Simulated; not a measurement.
# GaP2H5: single points with varied inputs

Aim: run GaP2H5 under a spread of inputs, and see what each costs and gives.

Program: an electronic-structure code, Gaussian basis. Level of theory: the settings change from run to run. These are calculated values, not measurements.

## Step 1: The relaxed structure

An earlier PBE0-D4 in a triple-zeta def2 set relaxation fixed the geometry.

8 atoms, charge 0, spin multiplicity 1.

Atoms are counted from 1 here; the program's logs count them from 0.

Bond lengths: P1–P2 2.236 Å, P1–H4 1.410 Å, P1–H5 1.411 Å, P2–Ga3 2.360 Å, P2–H6 1.422 Å, Ga3–H7 1.564 Å, Ga3–H8 1.561 Å. Angles: P2–P1–H4 102.7°, P2–P1–H5 101.2°, H4–P1–H5 99.1°, P1–P2–Ga3 68.0°, P1–P2–H6 90.7°, Ga3–P2–H6 92.0°, P2–Ga3–H7 114.8°, P2–Ga3–H8 119.1°, H7–Ga3–H8 126.1°.

## Step 2: CCSD(T)/def2-SVPD

Options: charge +1, multiplicity 2, restricted open-shell orbitals, atoms shaken by 0.15 Å, 2 DIIS vectors.

Input file in.yaml:

```yaml
crystal:
  periodic: [false, false, false]
  atoms:
    - {symbol: P, position_ang: [-0.709738, 0.158480, -1.044989]}
    - {symbol: P, position_ang: [0.475001, 1.278532, 0.688899]}
    - {symbol: Ga, position_ang: [0.968904, -1.463705, 0.439510]}
    - {symbol: H, position_ang: [-2.028941, 0.641092, -0.895827]}
    - {symbol: H, position_ang: [-0.543851, 1.176259, -2.076977]}
    - {symbol: H, position_ang: [-0.563916, 1.034999, 1.671392]}
    - {symbol: H, position_ang: [2.010197, -1.402936, -0.270316]}
    - {symbol: H, position_ang: [0.181101, -2.029677, 1.189329]}
basis:
  gaussian: {orbitals: def2-SVPD}
total_charge: 1
magnetization: {spin_polarized: false, initial_magnetization: 1}
hamiltonian: {xc: {name: HF}}
correlation: {method: ccsd_t, diis_vectors: 2}
```

Started as:

```sh
$ dft run in.yaml --threads 2 --pin off --events-out ev --progress --plain --max-ram 4352MiB
```

Standard output, cut to the lines that bear on the results:

```text
Functional definition: HF
  name "HF"
  cite "Fock, Z. Phys. 61, 126 (1930) doi:10.1007/BF01340294"
  parent pbe
[...]
1195 factors; integrals over basis functions are off by at most 1.2e-3 eV
[...]
mean field -70934.43393421 eV, -2606.7923659959 hartree, gradient 4.2e-6 eV, S^2 0.750000; 4 other end points of the search recorded, 0 dependent functions left out
[...]
determinant -70934.43393421 eV, -2606.7923659959 hartree, with singles and doubles -70948.23786148 eV, -2607.2996509666 hartree
determinant -70932.74573970 eV, -2606.7303259922 hartree, with singles and doubles -70946.73128231 eV, -2607.2442852032 hartree
19 core orbitals not correlated: weight in the atoms' cores, before any rotation towards them, 1.000 or more for the frozen orbitals, at most 0.000 for the correlated occupied ones
reference -70934.43393421 eV, -2606.7923659959 hartree; 14, 13 occupied and 93, 94 virtual orbitals, 1195 factors
second order -12.58061452 eV of doubles, -0.07458623 eV of singles
cycle   1  -13.76021000 eV  change   -3.5e-1 eV  update   2.6e-2
[...]
cycle  15  -13.78672334 eV  change    1.0e-5 eV  update   3.2e-5
perturbative correction -0.52117512 eV, -0.0191528325 hartree
Total energy: -70948.74183267 eV, -2607.3181715661 hartree
```

It took 53 s on 2 threads of Arm Neoverse V2, shared host; peak memory 1.2 GiB.

T1 0.019.

## Step 3: RPA/aug-cc-pVTZ

Options: coordinates scaled by 1.25, correlated electrons set to outside_noble_gas.

Input file in.yaml:

```yaml
crystal:
  periodic: [false, false, false]
  atoms:
    - {symbol: P, position_ang: [-0.911929, 0.339699, -1.161923]}
    - {symbol: P, position_ang: [0.608320, 1.607034, 0.811699]}
    - {symbol: Ga, position_ang: [1.202105, -1.277127, 0.643475]}
    - {symbol: H, position_ang: [-2.532887, 0.965118, -0.862807]}
    - {symbol: H, position_ang: [-0.500485, 1.301540, -2.582343]}
    - {symbol: H, position_ang: [-0.679172, 1.334237, 2.007356]}
    - {symbol: H, position_ang: [2.580947, -1.756279, -0.656646]}
    - {symbol: H, position_ang: [0.233114, -2.514222, 1.801177]}
basis:
  gaussian: {orbitals: aug-cc-pVTZ}
hamiltonian: {xc: {name: HF}}
correlation: {method: rpa, electrons: outside_noble_gas}
```

Same command.

Standard output:

```text
Functional definition: HF
  name "HF"
  cite "Fock, Z. Phys. 61, 126 (1930) doi:10.1007/BF01340294"
  parent pbe
  exchange = exact_x
  correlation = 0
1562 factors; integrals over basis functions are off by at most 8.1e-4 eV
mean field evaluation 1: about -70951.4639 eV, gradient 1.3e1 eV
mean field evaluation 2: about -70951.5507 eV, gradient 1.3e1 eV
mean field evaluation 4: about -70952.7640 eV, gradient 3.1e0 eV
mean field evaluation 8: about -70952.8211 eV, gradient 2.6e-1 eV
mean field evaluation 16: about -70952.8222 eV, gradient 2.5e-6 eV
mean field -70952.82224346 eV, -2607.4681238971 hartree, gradient 2.5e-6 eV, S^2 0.000000; 0 other end points of the search recorded, 0 dependent functions left out; unrestricted orbitals would lower it
24 core orbitals not correlated: weight in the atoms' cores, before any rotation towards them, 1.000 or more for the frozen orbitals, at most 0.000 for the correlated occupied ones
reference -70952.82224346 eV, -2607.4681238971 hartree; 9, 9 occupied and 241, 241 virtual orbitals, 1562 factors
Total energy: -70967.54973795 eV, -2608.0093493368 hartree
```

It took 11 s on 2 threads of Arm Neoverse V2, shared host; peak memory 0.82 GiB.

## Step 4: SVWN5/def2-TZVPD

This run has atoms shaken by 0.08 Å, high accuracy.

Input file in.yaml:

```yaml
crystal:
  periodic: [false, false, false]
  atoms:
    - {symbol: P, position_ang: [-0.746877, 0.309937, -0.952306]}
    - {symbol: P, position_ang: [0.416904, 1.308997, 0.614840]}
    - {symbol: Ga, position_ang: [0.922332, -0.926511, 0.676377]}
    - {symbol: H, position_ang: [-1.842851, 0.756255, -0.783475]}
    - {symbol: H, position_ang: [-0.364251, 1.039144, -2.048451]}
    - {symbol: H, position_ang: [-0.487691, 1.093587, 1.633644]}
    - {symbol: H, position_ang: [1.901704, -1.349097, -0.481299]}
    - {symbol: H, position_ang: [0.201057, -2.082981, 1.390296]}
basis:
  gaussian: {orbitals: def2-TZVPD}
hamiltonian: {xc: {name: SVWN5}}
accuracy: high
output: {forces: true}
```

The command is unchanged.

Standard output, cut to the lines that bear on the results:

```text
Functional definition: SVWN5
  name "SVWN5"
  cite "Dirac, Proc. Camb. Phil. Soc. 26, 376 (1930) doi:10.1017/S0305004100016108"
  cite "Slater, Phys. Rev. 81, 385 (1951) doi:10.1103/PhysRev.81.385"
  cite "Vosko, Wilk & Nusair, Can. J. Phys. 58, 1200 (1980) doi:10.1139/p80-159"
[...]
3093 factors; integrals over basis functions are off by at most 4.5e-9 eV
[...]
mean field -70884.96903608 eV, -2604.9745645181 hartree, gradient 4.0e-8 eV, S^2 0.000000; 0 other end points of the search recorded, 0 dependent functions left out
[...]
reference -70884.96904068 eV, -2604.9745646873 hartree; 33, 33 occupied and 152, 152 virtual orbitals, 3093 factors
Total energy: -70884.96904068 eV, -2604.9745646873 hartree
Atom 0 at    -0.746877     0.309937    -0.952306 Å, force     7.042710    -4.232031    -0.196228 eV/Å
Atom 1 at     0.416904     1.308997     0.614840 Å, force     1.171111     0.632299    -0.313999 eV/Å
Atom 2 at     0.922332    -0.926511     0.676377 Å, force     0.177088    -0.238609    -0.974728 eV/Å
Atom 3 at    -1.842851     0.756255    -0.783475 Å, force    -7.548994     3.143815     1.191014 eV/Å
Atom 4 at    -0.364251     1.039144    -2.048451 Å, force     0.356492     0.684126    -0.873214 eV/Å
Atom 5 at    -0.487691     1.093587     1.633644 Å, force    -1.076967    -0.063520     0.675470 eV/Å
Atom 6 at     1.901704    -1.349097    -0.481299 Å, force     0.136298     0.106435     0.073276 eV/Å
Atom 7 at     0.201057    -2.082981     1.390296 Å, force    -0.257738    -0.032514     0.418409 eV/Å
Dipole moment:    -0.251683     0.186676    -0.016741 e Å
```

Run time: 11 s. Hardware: 2 threads of Arm Neoverse V2, shared host; peak memory 0.78 GiB.

Largest force 8.264 eV/Å, dipole 1.51 D.

## Step 5: PBE0-DH/6-31G*

This run has charge -1, multiplicity 2, high accuracy.

Input file in.yaml:

```yaml
crystal:
  periodic: [false, false, false]
  atoms:
    - {symbol: P, position_ang: [-0.729543, 0.271759, -0.929538]}
    - {symbol: P, position_ang: [0.486656, 1.285627, 0.649359]}
    - {symbol: Ga, position_ang: [0.961684, -1.021702, 0.514780]}
    - {symbol: H, position_ang: [-2.026310, 0.772094, -0.690246]}
    - {symbol: H, position_ang: [-0.400388, 1.041232, -2.065874]}
    - {symbol: H, position_ang: [-0.543337, 1.067390, 1.605885]}
    - {symbol: H, position_ang: [2.064757, -1.405023, -0.525316]}
    - {symbol: H, position_ang: [0.186491, -2.011378, 1.440942]}
basis:
  gaussian: {orbitals: "6-31G*"}
total_charge: -1
magnetization: {spin_polarized: true, initial_magnetization: 1}
hamiltonian: {xc: {name: PBE0-DH}}
accuracy: high
output: {forces: true}
```

Same command.

Standard output, cut to the lines that bear on the results:

```text
Functional definition: PBE0-DH
  name "PBE0-DH"
  cite "Brémond & Adamo, J. Chem. Phys. 135, 024106 (2011) doi:10.1063/1.3604569"
  cite "Perdew, Burke & Ernzerhof, Phys. Rev. Lett. 77, 3865 (1996) doi:10.1103/PhysRevLett.77.3865"
[...]
1728 factors; integrals over basis functions are off by at most 4.8e-9 eV
[...]
mean field -71006.83836642 eV, -2609.4531798024 hartree, gradient 4.4e-8 eV, S^2 0.757697; 4 other end points of the search recorded, 0 dependent functions left out
19 core orbitals not correlated: weight in the atoms' cores, before any rotation towards them, 1.000 or more for the frozen orbitals, at most 0.000 for the correlated occupied ones
reference -71006.83836862 eV, -2609.4531798831 hartree; 15, 14 occupied and 49, 50 virtual orbitals, 1728 factors
second order -16.24896894 eV of doubles, -0.00000000 eV of singles
[...]
Total energy: -71008.86948974 eV, -2609.5278222075 hartree
Atom 0 at    -0.729543     0.271759    -0.929538 Å, force    -0.266757    -0.150550    -0.215531 eV/Å
Atom 1 at     0.486656     1.285627     0.649359 Å, force    -0.242364    -0.299626    -0.361317 eV/Å
Atom 2 at     0.961684    -1.021702     0.514780 Å, force     1.623076    -0.640930     1.147646 eV/Å
Atom 3 at    -2.026310     0.772094    -0.690246 Å, force    -0.861142     0.669201    -0.085646 eV/Å
Atom 4 at    -0.400388     1.041232    -2.065874 Å, force     0.025854     0.384827    -0.316733 eV/Å
Atom 5 at    -0.543337     1.067390     1.605885 Å, force     0.001455     0.009991     0.063291 eV/Å
Atom 6 at     2.064757    -1.405023    -0.525316 Å, force     0.029419     0.034765    -0.159663 eV/Å
Atom 7 at     0.186491    -2.011378     1.440942 Å, force    -0.309541    -0.007679    -0.072047 eV/Å
Dipole moment:    -0.692996     0.532409    -0.397537 e Å
```

Run time: 30 s. Hardware: 2 threads of Arm Neoverse V2, shared host; peak memory 0.46 GiB.

Largest force 2.089 eV/Å, ⟨S²⟩ 0.758.

## Step 6: CCSD/def2-SVPD

Options: correlated electrons set to all.

in.yaml: that of step 5 with these lines changed.

```diff
@@ -12,7 +12,4 @@
 basis:
-  gaussian: {orbitals: "6-31G*"}
-total_charge: -1
-magnetization: {spin_polarized: true, initial_magnetization: 1}
-hamiltonian: {xc: {name: PBE0-DH}}
-accuracy: high
-output: {forces: true}
+  gaussian: {orbitals: def2-SVPD}
+hamiltonian: {xc: {name: HF}}
+correlation: {method: ccsd, electrons: all}
```

Launched as before.

Standard output, cut to the lines that bear on the results:

```text
Functional definition: HF
  name "HF"
  cite "Fock, Z. Phys. 61, 126 (1930) doi:10.1007/BF01340294"
  parent pbe
[...]
1196 factors; integrals over basis functions are off by at most 1.4e-3 eV
[...]
mean field -70944.50024674 eV, -2607.1622961582 hartree, gradient 1.4e-6 eV, S^2 0.000000; 0 other end points of the search recorded, 0 dependent functions left out
reference -70944.50024674 eV, -2607.1622961582 hartree; 33, 33 occupied and 93, 93 virtual orbitals, 1196 factors
second order -15.16291371 eV of doubles, -0.00000000 eV of singles
cycle   1  -15.19343808 eV  change   -3.1e-2 eV  update   1.1e-1
[...]
cycle   8  -15.93063126 eV  change   -1.8e-5 eV  update   7.9e-5
Total energy: -70960.43087800 eV, -2607.7477360589 hartree
```

Run time: 26 s. Hardware: 2 threads of Arm Neoverse V2, shared host; peak memory 1.3 GiB.

T1 0.009.

(Part 1 of 2 ends here.)
